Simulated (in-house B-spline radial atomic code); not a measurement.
# Zn⁺: a fraction of an electron removed from 4s

How does the r2SCAN0 energy of Zn⁺ change when part of an electron is removed from 4s?

Program: in-house B-spline radial atomic code version 1. Level of theory: non-relativistic r2SCAN0, spin-polarised, spherical fractional occupations, point nucleus, basis-set limit. These are calculated values, not measurements, unless marked.

## 1. The system

* element: zinc (Z = 30)
* charge: +1
* electrons: 29
* configuration: [Ar] 3d10 4s1
* Hamiltonian: non-relativistic
* nucleus: point

The outer shells:

[Ar] 3d10 4s1
```
[Ar] core
3d [↑↓][↑↓][↑↓][↑↓][↑↓]
4s [↑ ]
```

Where spins are not typed, each open shell is filled with up spins first.

## 2. The start, at fraction 0

The run's settings:

```ini
Z = 30
electrons = 29.0
configuration = [Ar] 3d10 4s1
hamiltonian = nr
method = r2scan0
spin_polarised = True
```

## 3. 0.09 electron removed from 4s

The run's settings:

```ini
Z = 30
electrons = 28.91
configuration = [Ar] 3d10 4s0.91
hamiltonian = nr
method = r2scan0
spin_polarised = True
```

## 4. 0.23 electron removed from 4s

The run's settings:

```ini
Z = 30
electrons = 28.77
configuration = [Ar] 3d10 4s0.77
hamiltonian = nr
method = r2scan0
spin_polarised = True
```

## 5. 0.3 electron removed from 4s

The run's settings:

```ini
Z = 30
electrons = 28.7
configuration = [Ar] 3d10 4s0.7
hamiltonian = nr
method = r2scan0
spin_polarised = True
```

## 6. 0.44 electron removed from 4s

The run's settings:

```ini
Z = 30
electrons = 28.56
configuration = [Ar] 3d10 4s0.56
hamiltonian = nr
method = r2scan0
spin_polarised = True
```

## 7. 0.5 electron removed from 4s

The run's settings:

```ini
Z = 30
electrons = 28.5
configuration = [Ar] 3d10 4s0.5
hamiltonian = nr
method = r2scan0
spin_polarised = True
```

## 8. 0.56 electron removed from 4s

The run's settings:

```ini
Z = 30
electrons = 28.44
configuration = [Ar] 3d10 4s0.44
hamiltonian = nr
method = r2scan0
spin_polarised = True
```

## 9. 0.66 electron removed from 4s

The run's settings:

```ini
Z = 30
electrons = 28.34
configuration = [Ar] 3d10 4s0.34
hamiltonian = nr
method = r2scan0
spin_polarised = True
```

## 10. 0.81 electron removed from 4s

The run's settings:

```ini
Z = 30
electrons = 28.19
configuration = [Ar] 3d10 4s0.19
hamiltonian = nr
method = r2scan0
spin_polarised = True
```

## 11. 0.97 electron removed from 4s

The run's settings:

```ini
Z = 30
electrons = 28.03
configuration = [Ar] 3d10 4s0.03
hamiltonian = nr
method = r2scan0
spin_polarised = True
```

## 12. 1 electron removed from 4s

The run's settings:

```ini
Z = 30
electrons = 28.0
configuration = [Ar] 3d10
hamiltonian = nr
method = r2scan0
spin_polarised = True
```

Q: How does the energy change with the fraction, and which way and how far does it bend from the straight line between the ends?

As calculated:

| fraction | energy change (eV) | less the straight line (eV) | level 4s up (eV) | sum of <r²> (bohr²) |
| --- | --- | --- | --- | --- |
| 0 | 0.0000 | 0.0000 | -15.265 | 22.338 |
| 0.09 | 1.3964 | -0.2165 | -15.765 | 21.619 |
| 0.23 | 3.6571 | -0.4647 | -16.527 | 20.521 |
| 0.3 | 4.8270 | -0.5492 | -16.899 | 19.981 |
| 0.44 | 7.2444 | -0.6407 | -17.634 | 18.920 |
| 0.5 | 8.3119 | -0.6484 | -17.951 | 18.477 |
| 0.56 | 9.3984 | -0.6372 | -18.263 | 18.039 |
| 0.66 | 11.2500 | -0.5776 | -18.765 | 17.322 |
| 0.81 | 14.1214 | -0.3943 | -19.523 | 16.269 |
| 0.97 | 17.3092 | -0.0738 | -20.313 | 15.178 |
| 1 | 17.9206 | 0.0000 | empty | 14.978 |

From fraction 0 to 1 the energy changes by 17.921 eV. It sags under the straight line by up to 0.65 eV (at 0.5); exact theory is straight between whole electron numbers, so this convex bend is an error (delocalisation) that favours fractional charges. Slater's transition state, the slope from the orbital energy at fraction 0.5 (Janak's theorem), gives 17.951 eV for the whole step. The tabulated ionisation energy is 17.9644 ± 0.00025 eV (measured; NIST Atomic Spectra Database), so the whole step is off by -0.04 eV, and minus the highest level at fraction 0 (15.265 eV) by -2.70 eV.

**Sources of the measured values.**

From NIST Atomic Spectra Database: ionisation energy of Zn⁺ 17.9644 eV.

Cost: 11 timed runs behind this took 0.14 to 0.37 s of wall time each (median 0.2 s), on one thread (processor not recorded).
